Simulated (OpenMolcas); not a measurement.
# Er³⁺ among point charges: CASSCF levels and susceptibility

Aim: the splitting of the states of Er³⁺ in the field of 6 point charges, its lowest levels with spin-orbit coupling and its magnetic susceptibility.

Method: state-averaged CASSCF, spin-orbit coupling by RASSI with atomic mean-field integrals. Code: OpenMolcas 26.06.

## 1. The atom as given

* Species: Er³⁺ (erbium, Z = 68, 65 electrons)
* Basis: ANO-RCC-VTZP [8s7p5d3f2g1h], 104 functions
* Scalar Hamiltonian: DKH2, point nucleus
* Inactive shells: 1s 2s 2p 3s 3p 3d 4s 4p 4d 5s 5p
* Active space: 11 electrons in 7 orbitals (4f)
* Some configurations of this space: 4f11
* Orbitals: optimised for the highest spin of each parity, averaged over all roots

Outer shells as boxes (Hund's rule):

4f11
```
4f [↑↓][↑↓][↑↓][↑↓][↑ ][↑ ][↑ ]
```

The ion sits among 6 point charges of -1 e arranged as a tetragonal octahedron (D4h), 2.76 Å from the ion, with the axial distance 2.456 Å.

The work runs as a chain of OpenMolcas steps in one folder; each step below is one input file. Labels, J, g values, rates, χT and fits are worked out afterwards by a script from the matrices that RASSI stores. The input lists half of the charges; inversion (Group=XYZ) makes the rest.

## 2. GATEWAY and SEWARD: basis and integrals

a.inp

```
&GATEWAY
Coord
1

Er 0.0 0.0 0.0
Basis=ANO-RCC-VTZP
Group=XYZ
NoMove
AngMom=0.0 0.0 0.0
AMFI
XField
3 Angstrom 0
2.760000 0.000000 0.000000 -1.000000
0.000000 2.760000 0.000000 -1.000000
0.000000 0.000000 2.456400 -1.000000
&SEWARD
```

What it wrote:

```text
Basis set label: ER.ANO-RCC...8S7P5D3F2G1H.

      Electronic valence basis set:
      ------------------
      Associated Effective Charge  68.000000 au
      Associated Actual Charge     68.000000 au
      Nuclear Model: Point charge

      Shell  nPrim  nBasis  Cartesian Spherical Contaminant
         s      25       8        X
         p      22       7        X
         d      15       5                 X
         f      11       3                 X
         g       4       2                 X
         h       2       1                 X
                  Relativistic Douglas-Kroll-Hess integrals:
                    - DKH order of Hamiltonian: 2
                    - DKH order of Properties : 0
                  Atomic mean-field integrals
```

## 3. Reference wave functions, quartets of odd parity, 35 roots

a.inp

```
&RASSCF
FileOrb=start.orb
Symmetry=2
Spin=4
nActEl=11 0 0
Inactive=15 12
Ras2=0 7
CIRoot=35 35 1
SDav=35
CIMx=300
Iter=120 100
PrWF=0.3
OrbListing=Nothing
MaxOrb=0
>>> COPY $Project.JobIph JOB001
```

start.orb holds the contracted functions of the basis, ordered by shell, or the orbitals of the step before.

What it wrote:

```text
Wave function specifications:
      -----------------------------

      Number of closed shell electrons          54
      Number of electrons in active shells      11
      Max number of holes in RAS1 space          0
      Max nr of electrons in RAS3 space          0
      Number of inactive orbitals               27
      Number of active orbitals                  7
      Number of secondary orbitals              70
      Spin quantum number                      1.5
      State symmetry                             2
Orbital specifications:
      -----------------------

      Symmetry species                           1   2
                                                ag  au
      Frozen orbitals                            0   0
      Inactive orbitals                         15  12
      Active orbitals                            0   7
      RAS1 orbitals                              0   0
      RAS2 orbitals                              0   7
      RAS3 orbitals                              0   0
      Secondary orbitals                        36  34
      Deleted orbitals                           0   0
      Number of basis functions                 51  53
      Number of CSFs                            35
      Number of root(s) required                35
      Iter CI   SX   CI       RASSCF       Energy    max ROT     max BLB   max BLB  Level Ln srch  Step   QN
          iter iter root      energy       change     param      element    value   shift minimum  type update
 Nr of preliminary CI iterations:   1
      Total energies have been shifted. Add               -13000.00 au
        1   1   11    0   -76.30528689    0.00E+00  -7.38E-02   16  32 2  3.70E-01*  0.00   0.00    SX    NO
        2   1   14    0   -76.33702495   -3.17E-02* -7.52E-02   14  30 2 -3.69E-01*  0.00   0.00    SX    NO
        3   1   11    0   -76.29617246    4.09E-02*  7.81E-02   14  30 2  4.44E-01*  0.00   0.00    SX    NO
        4   1   14    0   -76.28934313    6.83E-03*  8.33E-02   14  30 2 -4.26E-01*  0.00   0.00    SX    NO
        5   1   11    0   -76.24920779    4.01E-02* -4.44E-02   14  30 2  5.03E-01*  0.00   0.48    SX   YES
        6   1   11    0   -76.46894178   -2.20E-01*  2.98E-03   14  37 2  2.93E-02*  0.00   0.96    QN   YES
        7   1    9    0   -76.46983759   -8.96E-04*  8.28E-04   14  30 2  3.16E-03*  0.00   1.04    QN   YES
        8   1    8    0   -76.46986157   -2.40E-05*  1.16E-04   15  18 1 -7.20E-04*  0.00   0.97    QN   YES
        9   1    7    0   -76.46986231   -7.33E-07* -1.48E-05   12  25 2 -1.16E-04*  0.00   0.91    QN   YES
       10   1    4    0   -76.46986232   -1.31E-08* -8.86E-07    9  18 1  6.37E-06   0.00   1.02    QN   YES
       11   1    2    0   -76.46986232   -2.55E-11   7.07E-08   15  16 1 -3.78E-07   0.00   1.05    QN   YES
      Convergence after 11 iterations
       12   1    2    0   -76.46986232   -1.82E-12   7.07E-08   14  37 2  6.45E-08   0.00   1.05    QN   YES
      Natural orbitals and occupation numbers for root  1
      sym 2:   1.761649   1.475029   1.238351   1.754192   1.238351   1.770779   1.761649
      Natural orbitals and occupation numbers for root  2
      sym 2:   1.581569   1.552139   1.143945   1.856055   1.590044   1.411703   1.864545
      Natural orbitals and occupation numbers for root  3
      sym 2:   1.864545   1.552139   1.581569   1.411703   1.143945   1.856055   1.590044
::    RASSCF root number  1 Total energy: -13076.55354649
::    RASSCF root number  2 Total energy: -13076.55353645
::    RASSCF root number  3 Total energy: -13076.55353645
::    RASSCF root number  4 Total energy: -13076.55351812
::    RASSCF root number  5 Total energy: -13076.55339139
::    RASSCF root number  6 Total energy: -13076.55333754
::    RASSCF root number  7 Total energy: -13076.55333754
::    RASSCF root number  8 Total energy: -13076.55332333
::    RASSCF root number  9 Total energy: -13076.55331146
::    RASSCF root number 10 Total energy: -13076.55318477
::    RASSCF root number 11 Total energy: -13076.55318477
::    RASSCF root number 12 Total energy: -13076.55255399
::    RASSCF root number 13 Total energy: -13076.55255398
::    RASSCF root number 14 Total energy: -13076.47034460
::    RASSCF root number 15 Total energy: -13076.47034460
::    RASSCF root number 16 Total energy: -13076.47022324
::    RASSCF root number 17 Total energy: -13076.47001103
::    RASSCF root number 18 Total energy: -13076.46987643
::    RASSCF root number 19 Total energy: -13076.46951826
::    RASSCF root number 20 Total energy: -13076.46951826
::    RASSCF root number 21 Total energy: -13076.46921567
::    RASSCF root number 22 Total energy: -13076.42265961
::    RASSCF root number 23 Total energy: -13076.42243811
::    RASSCF root number 24 Total energy: -13076.42240967
::    RASSCF root number 25 Total energy: -13076.42240967
::    RASSCF root number 26 Total energy: -13076.42232804
::    RASSCF root number 27 Total energy: -13076.42214481
::    RASSCF root number 28 Total energy: -13076.42181649
::    RASSCF root number 29 Total energy: -13076.42178224
::    RASSCF root number 30 Total energy: -13076.42178224
```

## 4. Reference wave functions, doublets of odd parity, 112 roots

a.inp

```
&RASSCF
FileOrb=start.orb
Symmetry=2
Spin=2
nActEl=11 0 0
Inactive=15 12
Ras2=0 7
CIRoot=112 112 1
SDav=112
CIMx=300
Iter=120 100
PrWF=0.3
OrbListing=Nothing
MaxOrb=0
CIOnly
>>> COPY $Project.JobIph JOB002
```

What it wrote:

```text
Wave function specifications:
      -----------------------------

      Number of closed shell electrons          54
      Number of electrons in active shells      11
      Max number of holes in RAS1 space          0
      Max nr of electrons in RAS3 space          0
      Number of inactive orbitals               27
      Number of active orbitals                  7
      Number of secondary orbitals              70
      Spin quantum number                      0.5
      State symmetry                             2
Orbital specifications:
      -----------------------

      Symmetry species                           1   2
                                                ag  au
      Frozen orbitals                            0   0
      Inactive orbitals                         15  12
      Active orbitals                            0   7
      RAS1 orbitals                              0   0
      RAS2 orbitals                              0   7
      RAS3 orbitals                              0   0
      Secondary orbitals                        36  34
      Deleted orbitals                           0   0
      Number of basis functions                 51  53
      Number of CSFs                           112
      Number of root(s) required               112
      Iter CI   SX   CI       RASSCF       Energy    max ROT     max BLB   max BLB  Level Ln srch  Step   QN
          iter iter root      energy       change     param      element    value   shift minimum  type update
 Nr of preliminary CI iterations:   1
        1   1    0    0-13076.34382859    0.00E+00   0.00E+00   15  31 2 -1.04E-02*  0.00   0.00    SX    NO
      Natural orbitals and occupation numbers for root  1
      sym 2:   1.605119   1.560140   1.544235   1.572874   1.544611   1.563458   1.609563
      Natural orbitals and occupation numbers for root  2
      sym 2:   1.609563   1.560140   1.544611   1.572874   1.544235   1.563458   1.605119
      Natural orbitals and occupation numbers for root  3
      sym 2:   1.582149   1.568863   1.592967   1.500492   1.592968   1.580412   1.582149
::    RASSCF root number  1 Total energy: -13076.47137393
::    RASSCF root number  2 Total energy: -13076.47137393
::    RASSCF root number  3 Total energy: -13076.47126367
::    RASSCF root number  4 Total energy: -13076.47126041
::    RASSCF root number  5 Total energy: -13076.47119858
::    RASSCF root number  6 Total energy: -13076.47119858
::    RASSCF root number  7 Total energy: -13076.47118285
::    RASSCF root number  8 Total energy: -13076.47115913
::    RASSCF root number  9 Total energy: -13076.47115608
::    RASSCF root number 10 Total energy: -13076.47115608
::    RASSCF root number 11 Total energy: -13076.47115237
::    RASSCF root number 12 Total energy: -13076.44458808
::    RASSCF root number 13 Total energy: -13076.44458641
::    RASSCF root number 14 Total energy: -13076.44409383
::    RASSCF root number 15 Total energy: -13076.44409383
::    RASSCF root number 16 Total energy: -13076.44389647
::    RASSCF root number 17 Total energy: -13076.44381890
::    RASSCF root number 18 Total energy: -13076.44374823
::    RASSCF root number 19 Total energy: -13076.44374823
::    RASSCF root number 20 Total energy: -13076.44372148
::    RASSCF root number 21 Total energy: -13076.43016064
::    RASSCF root number 22 Total energy: -13076.43015261
::    RASSCF root number 23 Total energy: -13076.43015261
::    RASSCF root number 24 Total energy: -13076.43014471
::    RASSCF root number 25 Total energy: -13076.42993369
::    RASSCF root number 26 Total energy: -13076.42989438
::    RASSCF root number 27 Total energy: -13076.42989438
::    RASSCF root number 28 Total energy: -13076.42976470
::    RASSCF root number 29 Total energy: -13076.42971937
::    RASSCF root number 30 Total energy: -13076.42941187
```

CIOnly: the orbitals of an earlier block are kept, and only the CI is solved.

(Continued in part 2 of 2.)

Timing: the OpenMolcas run behind this took 32 s (wall time) on one thread (processor not recorded).
